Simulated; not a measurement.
# TaC3: one candidate of a structure search

The task: take a trial cell of TaC3 to zero force and stress.

Computed with an electronic-structure code (DFT PBE, scalar-relativistic, plane waves, PAW, unless a step's input says otherwise).

1 further run of the same task is left out (it didn't finish).

### Step 1. The structure to begin with

Symmetry: Fm-3m, No. 225, cubic system. Conventional cell: a = 6.021 Å, b = 6.021 Å, c = 6.021 Å, α = 90.00°, β = 90.00°, γ = 90.00°. Around Ta (site symmetry m-3m) lie 8 C at 2.61 Å. Around C (site symmetry -43m) lie 4 Ta at 2.61 Å and 4 C at 2.61 Å. C (site symmetry m-3m) is surrounded by 8 C at 2.61 Å.

Structure file:

```
CELL_PARAMETERS angstrom
0.00000 3.01072 3.01072
3.01072 0.00000 3.01072
3.01072 3.01072 0.00000
ATOMIC_POSITIONS crystal
Ta 0.00000 0.00000 0.00000
C 0.25000 0.25000 0.25000
C 0.75000 0.75000 0.75000
C 0.50000 0.50000 0.50000
```

The cell is invented: species swapped into a database cell of LiZn3 (Fm-3m, No. 225), with Ta on the Li sites and C on the Zn sites. The dimensions are guesses.

### Step 2. Probe: one point on a coarse mesh

The input, input.yaml:

```yaml
crystal:
  lattice:
    - [0.0, 3.01072228, 3.01072228]
    - [3.01072228, 0.0, 3.01072228]
    - [3.01072228, 3.01072228, 0.0]
  atoms:
    - { symbol: Ta, position: [0.0, 0.0, 0.0] }
    - { symbol: C, position: [0.25, 0.25, 0.25] }
    - { symbol: C, position: [0.75, 0.75, 0.75] }
    - { symbol: C, position: [0.5, 0.5, 0.5] }
basis:
  ecutwfc: 420
kpoints:
  mp_grid: { grid: [6, 6, 6] }
hamiltonian:
  xc: pbe
scf:
  occupations: { method: gaussian, width: 0.1 }
  lower_state_search: "off"
output:
  forces: true
  stress: true
  eigenvalues: true
```

Started as:

```
dft run input.yaml --threads 1 --pin off --max-ram 2560MiB --backend cpu --events-out ev --progress --plain --runs-dir out
```

The program printed, shortened:

```text
Warning: RAYON_NUM_THREADS=1 ignored (pool sized by the plan → 1); use --threads N
[...]
Pseudopotentials: kind: paw
Pseudopotential: Ta, paw, valence charge 13, recommended cutoff 420 eV (normal), Ta.paw
Pseudopotential: C, paw, valence charge 4, recommended cutoff 420 eV (normal), C.paw
Functional definition: PBE
[...]
Crystal: 4 atoms, lattice volume = 54.581 Å³
Basis set: ecut = 420 eV, 1067 PW (Γ), exchange–correlation on 60×60×60 points (8 copies of the dense FFT grid, shifted against one another)
Bands: 17, of which v1, the nominal top of the filled ones, is band 13 counted from 1 (12 counted from 0)
Symmetry: 48 space group operations
Space group: Fm-3m (ITA 225), of the structure as read, at distance tolerance 3.8e-5 Å
k-points: 16 of 216
[...]
SCF iter   1: F=—  HF=-10672.535180 eV  |F-HF|=—  |Δ(HF+E_count)|=         —  Δρ=1.56e-2  dr2=2.28e-1  ethr=1.77e-3  ⟨swp⟩=4.9  Hψ=1167  notcnv=0
[...]
SCF iter   6: F=-10672.508327 eV  HF=-10672.508327 eV  |F-HF|=2.91e-9  |Δ(HF+E_count)|=   2.46e-8  Δρ=4.72e-6  dr2=1.18e-8  ethr=4.00e-10  ⟨swp⟩=4.9  Hψ=1066  notcnv=0
[...]
SCF converged after 6 iterations
Free energy (F): -10672.508327 eV
[...]
E sigma→0 (E₀):  -10672.500690 eV
Entropy (-TS):   -0.015274 eV (-3.819 meV/atom)
Fermi energy:    9.287032 eV
[...]
--- Forces (eV/Å), atoms counted from 1 ---
  atom   1  Ta    -0.00000000     0.00000000    -0.00000000
  atom   2  C      0.00000000    -0.00000000    -0.00000000
  atom   3  C      0.00000000     0.00000000    -0.00000000
  atom   4  C      0.00000000    -0.00000000    -0.00000000
[...]
--- Stress (GPa, compression-positive) ---
      -40.465005       0.000000       0.000000
        0.000000     -40.465005      -0.000000
        0.000000       0.000000     -40.465005
  P = ⅓ Tr σ = -40.4650 GPa (-404.650 kbar)
--- Band table (eV; the first three rows and the last of 16) ---
  k-point 0: bands = ["-60.1174", "-26.4088", "-26.4088", "-26.4088", "-3.5738", "1.9890", "3.0945", "5.6258", "5.6258", "5.6258", "7.9115", "7.9115", "7.9115", "9.5841", "9.5841", "11.0933", "11.0933"]
[...]
```

Wall time 2.1 s (1 thread of Intel Xeon Platinum 8259CL at 2.50GHz (Skylake/Cascade Lake), shared host); peak memory 0.36 GiB.

The probe gives pressure -40.5 GPa, largest force 0.00 eV/Å, gap on this mesh none (metal). A guess like this is first relaxed loosely on the coarse mesh.

### Step 3. Coarse relaxation

input.yaml, as its differences from that of step 2:

```diff
@@ -23 +23,6 @@
   eigenvalues: true
+relax:
+  adjacent_minimum: "off"
+  f_tol: 0.04
+  max_steps: 70
+  cell: { stress_tol: 0.4 }
```

Started as:

```
dft run input.yaml --threads 1 --pin off --max-ram 2560MiB --backend cpu --events-out ev --progress --plain --runs-dir out
```

The program printed:

```text
Warning: RAYON_NUM_THREADS=1 ignored (pool sized by the plan → 1); use --threads N
Engine: dft, x86_64-unknown-linux-gnu
[... 4 set-up lines as earlier in the session ...]
  parameter kappa = 0.804
  parameter beta = 0.06672455060314922
  exchange = pbe_x(kappa = kappa, mu = beta*pi^2/3)
  correlation = pbe_c(beta = beta)
Crystal: 4 atoms, lattice volume = 54.581 Å³
Basis set: ecut = 420 eV, 1067 PW (Γ), exchange–correlation on 60×60×60 points (8 copies of the dense FFT grid, shifted against one another)
Bands: 17, of which v1, the nominal top of the filled ones, is band 13 counted from 1 (12 counted from 0)
[... 2 set-up lines as earlier in the session ...]
k-points: 16 of 216
Non-local potential: Ta, projectors of the file, l = 0: 3, l = 1: 2, l = 2: 2, l = 3: 1
Non-local potential: C, projectors of the file, l = 0: 2, l = 1: 2, l = 2: 1
PAW form: soft (Blöchl's): semilocal exchange-correlation on the pseudo side does not see the compensation charge
PAW one-centre angular grid: Ta, 590 points (default); XC on 64 Gauss nodes
PAW one-centre angular grid: C, 110 points (default); XC on 64 Gauss nodes
Initial density: superposition of atomic densities (neutral atoms: chi_scale 0, normalization atom), corrected by the library's trained network
Initial wavefunctions: pseudopotential atomic-orbital guess
Functional: x = pbe(κ = 0.804, μ = 0.2195149727645171), c = pbe(β = 0.06672455060314922)
SCF iter   1: F=—  HF=-10672.535180 eV  |F-HF|=—  |Δ(HF+E_count)|=         —  Δρ=1.56e-2  dr2=2.28e-1  ethr=1.77e-3  ⟨swp⟩=4.9  Hψ=1167  notcnv=0
preconditioner: auto → Kerker (q_TF=auto, 2.395 Å⁻¹)  [metal: Δε(μ)=0.075 eV  Ē_g=6.043 eV  σ=0.100 eV  W_gap=0.40  n_scr=14 (ndim 8)  ℏωp=20.7 eV  f_vac=0.000  D(μ)=3.64/eV (n_scr^D=50)]
SCF iter   2: F=—  HF=-10672.514450 eV  |F-HF|=—  |Δ(HF+E_count)|=   2.07e-2  Δρ=7.35e-3  dr2=5.20e-2  ethr=9.12e-4  ⟨swp⟩=1.0  Hψ=400  notcnv=0
SCF iter   3: F=—  HF=-10672.508238 eV  |F-HF|=—  |Δ(HF+E_count)|=   6.21e-3  Δρ=5.41e-4  dr2=1.08e-4  ethr=2.08e-4  ⟨swp⟩=2.0  Hψ=322  notcnv=0
SCF iter   4: F=—  HF=-10672.508319 eV  |F-HF|=—  |Δ(HF+E_count)|=   8.13e-5  Δρ=7.42e-5  dr2=1.81e-6  ethr=4.33e-7  ⟨swp⟩=2.0  Hψ=403  notcnv=0
SCF iter   5: F=—  HF=-10672.508327 eV  |F-HF|=—  |Δ(HF+E_count)|=   7.64e-6  Δρ=1.81e-5  dr2=2.16e-7  ethr=7.24e-9  ⟨swp⟩=2.1  Hψ=403  notcnv=0
SCF iter   6: F=-10672.508327 eV  HF=-10672.508327 eV  |F-HF|=2.91e-9  |Δ(HF+E_count)|=   2.46e-8  Δρ=4.72e-6  dr2=1.18e-8  ethr=4.00e-10  ⟨swp⟩=4.9  Hψ=1066  notcnv=0
SCF 1 converged in 6 iterations: F = -10672.508327 eV  dr2 = 1.18e-8
relax step   1: F+E_penalty+E_count = -10672.50832696 eV  Δ(F+E_penalty+E_count) = +0.000e0 eV  max|allowed force component| = 7.633e-17 eV/Å  Δτ_max = 0.0000 Å  P = -40.465 GPa  Ω = 54.581 Å³  (6 SCF iters, dr2 threshold 1.00e-7 eV, accepted)
Crystal: 4 atoms, lattice volume = 46.981 Å³
Basis set: ecut = 420 eV, 941 PW (Γ), exchange–correlation on 60×60×60 points (8 copies of the dense FFT grid, shifted against one another)
Initial density: handed on by an earlier stage of this run
Initial wavefunctions: those handed on with the density
iter 1 solved again at ethr=8.04e-4 eV; its pass at ethr=3.10e-3 eV (dr2=2.01e-1 eV) is discarded
SCF iter   1: F=—  HF=-10674.329887 eV  |F-HF|=—  |Δ(HF+E_count)|=         —  Δρ=1.69e-2  dr2=2.04e-1  ethr=8.04e-4  ⟨swp⟩=1.0  Hψ=1875  notcnv=0
preconditioner: auto → Kerker (q_TF=auto, 2.456 Å⁻¹)  [metal: Δε(μ)=0.051 eV  Ē_g=6.766 eV  σ=0.100 eV  W_gap=0.28  n_scr=14 (ndim 8)  ℏωp=22.3 eV  f_vac=0.000  D(μ)=2.20/eV (n_scr^D=14)]
SCF iter   2: F=—  HF=-10674.306513 eV  |F-HF|=—  |Δ(HF+E_count)|=   2.34e-2  Δρ=8.17e-3  dr2=4.92e-2  ethr=8.04e-4  ⟨swp⟩=1.1  Hψ=273  notcnv=0
preconditioner: auto → none  [insulator: Δε(μ)=0.107 eV  Ē_g=6.750 eV  σ=0.100 eV  W_gap=0.52  n_scr=14 (ndim 8)  ℏωp=22.3 eV  f_vac=0.000  D(μ)=2.08/eV (n_scr^D=14)  ε∞_Penn≈11.9]
SCF iter   3: F=—  HF=-10674.298651 eV  |F-HF|=—  |Δ(HF+E_count)|=   7.86e-3  Δρ=1.23e-3  dr2=1.17e-3  ethr=1.97e-4  ⟨swp⟩=2.2  Hψ=342  notcnv=0
SCF iter   4: F=—  HF=-10674.298473 eV  |F-HF|=—  |Δ(HF+E_count)|=   1.78e-4  Δρ=2.63e-4  dr2=1.87e-5  ethr=4.69e-6  ⟨swp⟩=2.0  Hψ=352  notcnv=0
SCF iter   5: F=—  HF=-10674.298487 eV  |F-HF|=—  |Δ(HF+E_count)|=   1.40e-5  Δρ=6.01e-5  dr2=2.54e-6  ethr=7.46e-8  ⟨swp⟩=2.1  Hψ=408  notcnv=0
SCF iter   6: F=-10674.298487 eV  HF=-10674.298487 eV  |F-HF|=1.68e-8  |Δ(HF+E_count)|=   3.16e-7  Δρ=5.92e-6  dr2=2.12e-8  ethr=1.60e-9  ⟨swp⟩=5.2  Hψ=1181  notcnv=0
SCF 2 converged in 6 iterations: F = -10674.298487 eV  dr2 = 2.12e-8
relax step   2: F+E_penalty+E_count = -10674.29848697 eV  Δ(F+E_penalty+E_count) = -1.790e0 eV  max|allowed force component| = 5.690e-16 eV/Å  Δτ_max = 0.0000 Å  P = -32.815 GPa  Ω = 46.981 Å³  energy of the carried Pulay correction = +1.272e-2 eV  (6 SCF iters, dr2 threshold 4.00e-7 eV, accepted)
Crystal: 4 atoms, lattice volume = 40.122 Å³
Basis set: ecut = 420 eV, 749 PW (Γ), exchange–correlation on 60×60×60 points (8 copies of the dense FFT grid, shifted against one another)
iter 1 solved again at ethr=9.54e-4 eV; its pass at ethr=3.10e-3 eV (dr2=2.38e-1 eV) is discarded
SCF iter   1: F=—  HF=-10675.394293 eV  |F-HF|=—  |Δ(HF+E_count)|=         —  Δρ=2.11e-2  dr2=2.42e-1  ethr=9.54e-4  ⟨swp⟩=1.0  Hψ=1904  notcnv=0
preconditioner: auto → Kerker (q_TF=auto, 2.521 Å⁻¹)  [metal: Δε(μ)=0.105 eV  Ē_g=7.583 eV  σ=0.100 eV  W_gap=0.45  n_scr=14 (ndim 8)  ℏωp=24.2 eV  f_vac=0.000  D(μ)=1.63/eV (n_scr^D=14)]
SCF iter   2: F=—  HF=-10675.361897 eV  |F-HF|=—  |Δ(HF+E_count)|=   3.24e-2  Δρ=1.03e-2  dr2=5.93e-2  ethr=9.54e-4  ⟨swp⟩=1.5  Hψ=281  notcnv=0
SCF iter   3: F=—  HF=-10675.350820 eV  |F-HF|=—  |Δ(HF+E_count)|=   1.11e-2  Δρ=1.06e-3  dr2=3.28e-4  ethr=2.37e-4  ⟨swp⟩=2.3  Hψ=395  notcnv=0
SCF iter   4: F=—  HF=-10675.350820 eV  |F-HF|=—  |Δ(HF+E_count)|=   1.14e-7  Δρ=2.23e-4  dr2=1.25e-5  ethr=1.31e-6  ⟨swp⟩=2.3  Hψ=437  notcnv=0
iter 5 did not close the SCF: its close was put off for the readings that it lacked (scf_convergence_deferred on its scf_iter line)
SCF iter   5: F=-10675.350821 eV  HF=-10675.350821 eV  |F-HF|=3.13e-8  |Δ(HF+E_count)|=   1.23e-6  Δρ=2.50e-5  dr2=1.64e-7  ethr=4.98e-8  ⟨swp⟩=2.6  Hψ=417  notcnv=0
SCF iter   6: F=-10675.350822 eV  HF=-10675.350822 eV  |F-HF|=3.28e-9  |Δ(HF+E_count)|=   1.03e-7  Δρ=4.09e-6  dr2=6.31e-9  ethr=6.54e-10  ⟨swp⟩=2.5  Hψ=974  notcnv=0
SCF 3 converged in 6 iterations: F = -10675.350822 eV  dr2 = 6.31e-9
relax step   3: F+E_penalty+E_count = -10675.35082153 eV  Δ(F+E_penalty+E_count) = -1.052e0 eV  max|allowed force component| = 5.181e-16 eV/Å  Δτ_max = 0.0000 Å  P = -12.624 GPa  Ω = 40.122 Å³  energy of the carried Pulay correction = +2.596e-2 eV  (6 SCF iters, dr2 threshold 4.00e-7 eV, accepted)
Crystal: 4 atoms, lattice volume = 36.776 Å³
Basis set: ecut = 420 eV, 725 PW (Γ), exchange–correlation on 60×60×60 points (8 copies of the dense FFT grid, shifted against one another)
iter 1 solved again at ethr=2.78e-4 eV; its pass at ethr=3.10e-3 eV (dr2=6.95e-2 eV) is discarded
SCF iter   1: F=—  HF=-10675.447909 eV  |F-HF|=—  |Δ(HF+E_count)|=         —  Δρ=1.24e-2  dr2=6.96e-2  ethr=2.78e-4  ⟨swp⟩=1.0  Hψ=1987  notcnv=0
preconditioner: auto → Kerker (q_TF=auto, 2.558 Å⁻¹)  [metal: Δε(μ)=0.049 eV  Ē_g=8.069 eV  σ=0.100 eV  W_gap=0.27  n_scr=14 (ndim 8)  ℏωp=25.2 eV  f_vac=0.000  D(μ)=2.41/eV (n_scr^D=26)]
SCF iter   2: F=—  HF=-10675.438645 eV  |F-HF|=—  |Δ(HF+E_count)|=   9.26e-3  Δρ=6.16e-3  dr2=1.77e-2  ethr=2.78e-4  ⟨swp⟩=1.0  Hψ=272  notcnv=0
SCF iter   3: F=—  HF=-10675.434959 eV  |F-HF|=—  |Δ(HF+E_count)|=   3.69e-3  Δρ=6.66e-4  dr2=1.64e-4  ethr=7.09e-5  ⟨swp⟩=2.1  Hψ=383  notcnv=0
SCF iter   4: F=—  HF=-10675.434947 eV  |F-HF|=—  |Δ(HF+E_count)|=   1.16e-5  Δρ=1.47e-4  dr2=5.84e-6  ethr=6.56e-7  ⟨swp⟩=2.3  Hψ=395  notcnv=0
iter 5 did not close the SCF: its close was put off for the readings that it lacked (scf_convergence_deferred on its scf_iter line)
SCF iter   5: F=-10675.434947 eV  HF=-10675.434947 eV  |F-HF|=3.66e-9  |Δ(HF+E_count)|=   4.12e-8  Δρ=1.31e-5  dr2=3.56e-8  ethr=2.33e-8  ⟨swp⟩=2.2  Hψ=384  notcnv=0
SCF iter   6: F=-10675.434947 eV  HF=-10675.434947 eV  |F-HF|=6.75e-10  |Δ(HF+E_count)|=   2.22e-8  Δρ=2.32e-6  dr2=1.57e-9  ethr=1.42e-10  ⟨swp⟩=1.8  Hψ=922  notcnv=0
SCF 4 converged in 6 iterations: F = -10675.434947 eV  dr2 = 1.57e-9
relax step   4: F+E_penalty+E_count = -10675.43494707 eV  Δ(F+E_penalty+E_count) = -8.413e-2 eV  max|allowed force component| = 6.384e-16 eV/Å  Δτ_max = 0.0000 Å  P = +6.705 GPa  Ω = 36.776 Å³  energy of the carried Pulay correction = +3.314e-2 eV  (6 SCF iters, dr2 threshold 4.00e-7 eV, accepted)
Crystal: 4 atoms, lattice volume = 37.761 Å³
iter 1 solved again at ethr=2.96e-5 eV; its pass at ethr=3.10e-3 eV (dr2=7.39e-3 eV) is discarded
SCF iter   1: F=—  HF=-10675.454513 eV  |F-HF|=—  |Δ(HF+E_count)|=         —  Δρ=3.85e-3  dr2=7.04e-3  ethr=2.96e-5  ⟨swp⟩=1.5  Hψ=1680  notcnv=0
preconditioner: auto → none  [insulator: Δε(μ)=0.169 eV  Ē_g=7.912 eV  σ=0.100 eV  W_gap=0.51  n_scr=14 (ndim 8)  ℏωp=24.9 eV  f_vac=0.000  D(μ)=2.65/eV (n_scr^D=26)  ε∞_Penn≈10.9]
SCF iter   2: F=—  HF=-10675.453359 eV  |F-HF|=—  |Δ(HF+E_count)|=   1.15e-3  Δρ=1.31e-3  dr2=8.54e-4  ethr=2.81e-5  ⟨swp⟩=1.1  Hψ=274  notcnv=0
SCF iter   3: F=—  HF=-10675.453216 eV  |F-HF|=—  |Δ(HF+E_count)|=   1.43e-4  Δρ=1.28e-4  dr2=4.48e-6  ethr=3.42e-6  ⟨swp⟩=2.1  Hψ=364  notcnv=0
SCF iter   4: F=—  HF=-10675.453217 eV  |F-HF|=—  |Δ(HF+E_count)|=   7.92e-7  Δρ=2.78e-5  dr2=9.55e-8  ethr=1.79e-8  ⟨swp⟩=2.4  Hψ=405  notcnv=0
iter 5 did not close the SCF: its close was put off for the readings that it lacked (scf_convergence_deferred on its scf_iter line)
SCF iter   5: F=-10675.453217 eV  HF=-10675.453217 eV  |F-HF|=1.62e-9  |Δ(HF+E_count)|=   1.45e-7  Δρ=3.91e-6  dr2=4.89e-9  ethr=3.82e-10  ⟨swp⟩=2.0  Hψ=413  notcnv=0
SCF iter   6: F=-10675.453217 eV  HF=-10675.453217 eV  |F-HF|=4.00e-11  |Δ(HF+E_count)|=   1.21e-9  Δρ=4.59e-7  dr2=7.49e-11  ethr=1.96e-11  ⟨swp⟩=1.1  Hψ=817  notcnv=0
SCF 5 converged in 6 iterations: F = -10675.453217 eV  dr2 = 7.49e-11
relax step   5: F+E_penalty+E_count = -10675.45321725 eV  Δ(F+E_penalty+E_count) = -1.827e-2 eV  max|allowed force component| = 5.135e-16 eV/Å  Δτ_max = 0.0000 Å  P = +0.086 GPa  Ω = 37.761 Å³  energy of the carried Pulay correction = +3.098e-2 eV  (6 SCF iters, dr2 threshold 4.00e-7 eV, accepted)
Basis set: ecut = 420 eV, 725 PW (Γ), exchange–correlation on 54×54×54 points (8 copies of the dense FFT grid, shifted against one another)
Initial wavefunctions: pseudopotential atomic-orbital guess (no wavefunctions were taken with the density)
iter 1 solved again at ethr=1.28e-7 eV; its pass at ethr=3.10e-3 eV (dr2=3.19e-5 eV) is discarded
SCF iter   1: F=—  HF=-10675.445384 eV  |F-HF|=—  |Δ(HF+E_count)|=         —  Δρ=5.55e-4  dr2=1.78e-5  ethr=1.28e-7  ⟨swp⟩=3.1  Hψ=1988  notcnv=0
preconditioner: auto → Kerker (q_TF=auto, 2.547 Å⁻¹)  [metal: Δε(μ)=0.038 eV  Ē_g=7.906 eV  σ=0.100 eV  W_gap=0.21  n_scr=14 (ndim 8)  ℏωp=24.9 eV  f_vac=0.000  D(μ)=2.62/eV (n_scr^D=26)]
SCF iter   2: F=—  HF=-10675.445417 eV  |F-HF|=—  |Δ(HF+E_count)|=   3.34e-5  Δρ=2.97e-4  dr2=4.25e-6  ethr=7.11e-8  ⟨swp⟩=2.0  Hψ=411  notcnv=0
SCF iter   3: F=—  HF=-10675.445434 eV  |F-HF|=—  |Δ(HF+E_count)|=   1.74e-5  Δρ=2.43e-5  dr2=5.08e-8  ethr=1.70e-8  ⟨swp⟩=2.0  Hψ=411  notcnv=0
SCF iter   4: F=—  HF=-10675.445432 eV  |F-HF|=—  |Δ(HF+E_count)|=   2.89e-6  Δρ=1.21e-6  dr2=2.24e-10  ethr=2.03e-10  ⟨swp⟩=2.1  Hψ=409  notcnv=0
iter 5 did not close the SCF: its close was put off for the readings that it lacked (scf_convergence_deferred on its scf_iter line)
SCF iter   5: F=-10675.445432 eV  HF=-10675.445432 eV  |F-HF|=9.09e-12  |Δ(HF+E_count)|=  5.64e-11  Δρ=2.02e-7  dr2=1.71e-11  ethr=1.00e-12  ⟨swp⟩=2.9  Hψ=487  notcnv=0
SCF iter   6: F=-10675.445432 eV  HF=-10675.445432 eV  |F-HF|=9.09e-12  |Δ(HF+E_count)|=  1.82e-12  Δρ=3.10e-8  dr2=3.06e-13  ethr=1.00e-12  ⟨swp⟩=2.0  Hψ=666  notcnv=0
SCF 6 converged in 6 iterations: F = -10675.445432 eV  dr2 = 3.06e-13
relax step   6: F+E_penalty+E_count = -10675.44543156 eV  Δ(F+E_penalty+E_count) = +7.786e-3 eV  max|allowed force component| = 6.106e-16 eV/Å  Δτ_max = 0.0000 Å  P = -0.247 GPa  Ω = 37.761 Å³  stress off target by 2.47e-1 GPa  SCF on the basis re-selected at this cell (its energy is not comparable with the rows above)  (6 SCF iters)
basis re-selected at this cell: Δ(F+E_penalty+E_count) = +7.786e-3 eV, ΔP = -0.333 GPa vs the last step (what re-selecting the basis moved, of the pressure what is left beyond the Pulay correction that the steps carried, after the strain that the cell walked since its last selection, with what the two solves' SCF thresholds leave and, on support functions, any second-order correction that the steps lacked; it is no measure of the basis error at this ecutwfc). The dense FFT grid was sized anew with the basis: this SCF ran on 27×27×27 points, the steps before it on 30×30×30, so part of this shift can come from that change (see relax.cell in the input reference). This SCF's stress stands 2.47e-1 GPa from its target on what of the cell is left free (relax.cell.stress_tol is 4.00e-1 GPa) and its largest allowed force component is 6.11e-16 eV/Å (relax.f_tol is 4.00e-2 eV/Å): within both
SCF converged after 6 iterations
Free energy (F): -10675.445432 eV
Harris-Foulkes:  -10675.445432 eV  (|F-HF|=9.09e-12)
Internal energy: -10675.432341 eV  (E = F + TS)
E sigma→0 (E₀):  -10675.438886 eV
Entropy (-TS):   -0.013091 eV (-3.273 meV/atom)
Fermi energy:    15.300555 eV
--- Per-component energies (eV) ---
  E_band       = -66.775121
  E_kinetic    = 609.771825
  E_local      = -720.191028  (includes V_loc(G=0)·N_el)
  E_nonlocal   = 99.247950
  E_hartree    = 224.716193
  E_xc         = -358.945093
  E_vxc        = -377.883783  (∫ρ·V_xc dr)
  E_paw        = -8689.729733  (= ΣΔE_a)
  E_vpaw       = -127.152636  (= ΣTr[D̂ρ^β])
  E_aug_tail   = 0.000163  (compensation charges beyond the density's cutoff)
  E_ewald      = -1840.302617
  E_smearing   = -0.013091  (= −TS)
  E_closure    = -0.000000  (closes the sum)
  Σ components = -10675.445432   (vs F -10675.445432, Δ=0.00e0)
--- Forces (eV/Å), atoms counted from 1 ---
  atom   1  Ta    -0.00000000    -0.00000000    -0.00000000
  atom   2  C      0.00000000     0.00000000     0.00000000
  atom   3  C     -0.00000000    -0.00000000    -0.00000000
  atom   4  C      0.00000000    -0.00000000     0.00000000
  max |Σ_I F_I| component: 1.85e-16 eV/Å
--- Stress (GPa, compression-positive) ---
       -0.246967      -0.000000      -0.000000
       -0.000000      -0.246967      -0.000000
       -0.000000      -0.000000      -0.246967
  P = ⅓ Tr σ = -0.2470 GPa (-2.470 kbar)
--- Band table (eV; the first three rows and the last of 16) ---
  k-point 0: bands = ["-53.2060", "-19.6782", "-19.6782", "-19.6782", "-0.7159", "8.2285", "9.5486", "9.5486", "9.5486", "10.3838", "12.7019", "12.7019", "12.7019", "15.3311", "15.3311", "18.0478", "18.0478"]
  k-point 1: bands = ["-53.2051", "-19.7147", "-19.6831", "-19.6831", "-0.2665", "6.6267", "9.1660", "9.6026", "9.6026", "11.4324", "12.1666", "12.1666", "14.7667", "16.3893", "16.7299", "16.7299", "17.6212"]
  k-point 2: bands = ["-53.2032", "-19.7866", "-19.6929", "-19.6929", "0.9632", "4.6031", "8.3813", "9.3527", "9.3527", "12.5971", "12.5971", "12.9820", "14.9970", "16.2098", "16.2098", "17.7522", "18.9859"]
  k-point 15: bands = ["-53.2010", "-19.7939", "-19.7516", "-19.7311", "3.4742", "4.1110", "4.4997", "8.1496", "10.6198", "12.7678", "14.0230", "14.1126", "16.0193", "17.2677", "17.2949", "17.8920", "18.0885"]
--- Relaxed structure (5 steps of the walk, 5 accepted, 1 SCFs on fresh bases) ---
  F+E_penalty+E_count = -10675.44543156 eV   max|allowed force component| = 6.106e-16 eV/Å   (the final SCF, on the basis selected at the relaxed cell)
  cell:  # Å, volume = 37.7613 Å³
    - [1.286581433829612e-33, 2.6628025641208595, 2.6628025641208595]
    - [2.6628025641208595, 6.942444439585486e-34, 2.6628025641208595]
    - [2.6628025641208595, 2.6628025641208595, 3.885221175082888e-34]
  atoms:
    - { symbol: Ta, position: [2.9285823156853295e-34, -2.645386073554211e-34, -4.664408693924247e-36] }
    - { symbol: C, position: [0.25, 0.25, 0.25] }
    - { symbol: C, position: [0.75, 0.75, 0.75] }
    - { symbol: C, position: [0.5, 0.5, 0.5] }
```

It took 12 s on 1 thread of Intel Xeon Platinum 8259CL at 2.50GHz (Skylake/Cascade Lake), shared host; peak memory 0.38 GiB.

The steps of the relaxation:

| step | energy from step 1 (eV/cell) | largest force component (eV/Å) | pressure (GPa) | volume (Å³) |
| --- | --- | --- | --- | --- |
| 1 | 0.0000 | 0.0000 | -40.47 | 54.58 |
| 2 | -1.7902 | 0.0000 | -32.81 | 46.98 |
| 3 | -2.8425 | 0.0000 | -12.62 | 40.12 |
| 4 | -2.9266 | 0.0000 | 6.70 | 36.78 |
| 5 | -2.9449 | 0.0000 | 0.09 | 37.76 |
| 6 | -2.9371 | 0.0000 | -0.25 | 37.76 |

Step 1 is the start. Step 6 repeats the geometry before it on a plane-wave basis chosen anew for that cell, so its energy need not be comparable with the rows above.

Lengths and angles in the start's conventional setting:

|  | before | after | change |
| --- | --- | --- | --- |
| a (Å) | 6.021 | 5.326 | -11.6 % |
| b (Å) | 6.021 | 5.326 | -11.6 % |
| c (Å) | 6.021 | 5.326 | -11.6 % |
| volume (Å³/atom) | 13.65 | 9.44 | -30.8 % |
| shortest distance (Å) | 2.607 | 2.306 | -11.6 % |
| space group (0.01 Å) | Fm-3m | Fm-3m | same |

The run keeps the 48 symmetry operations of the start, so it could not have lowered the symmetry.

(Part 1 of 2 ends here.)
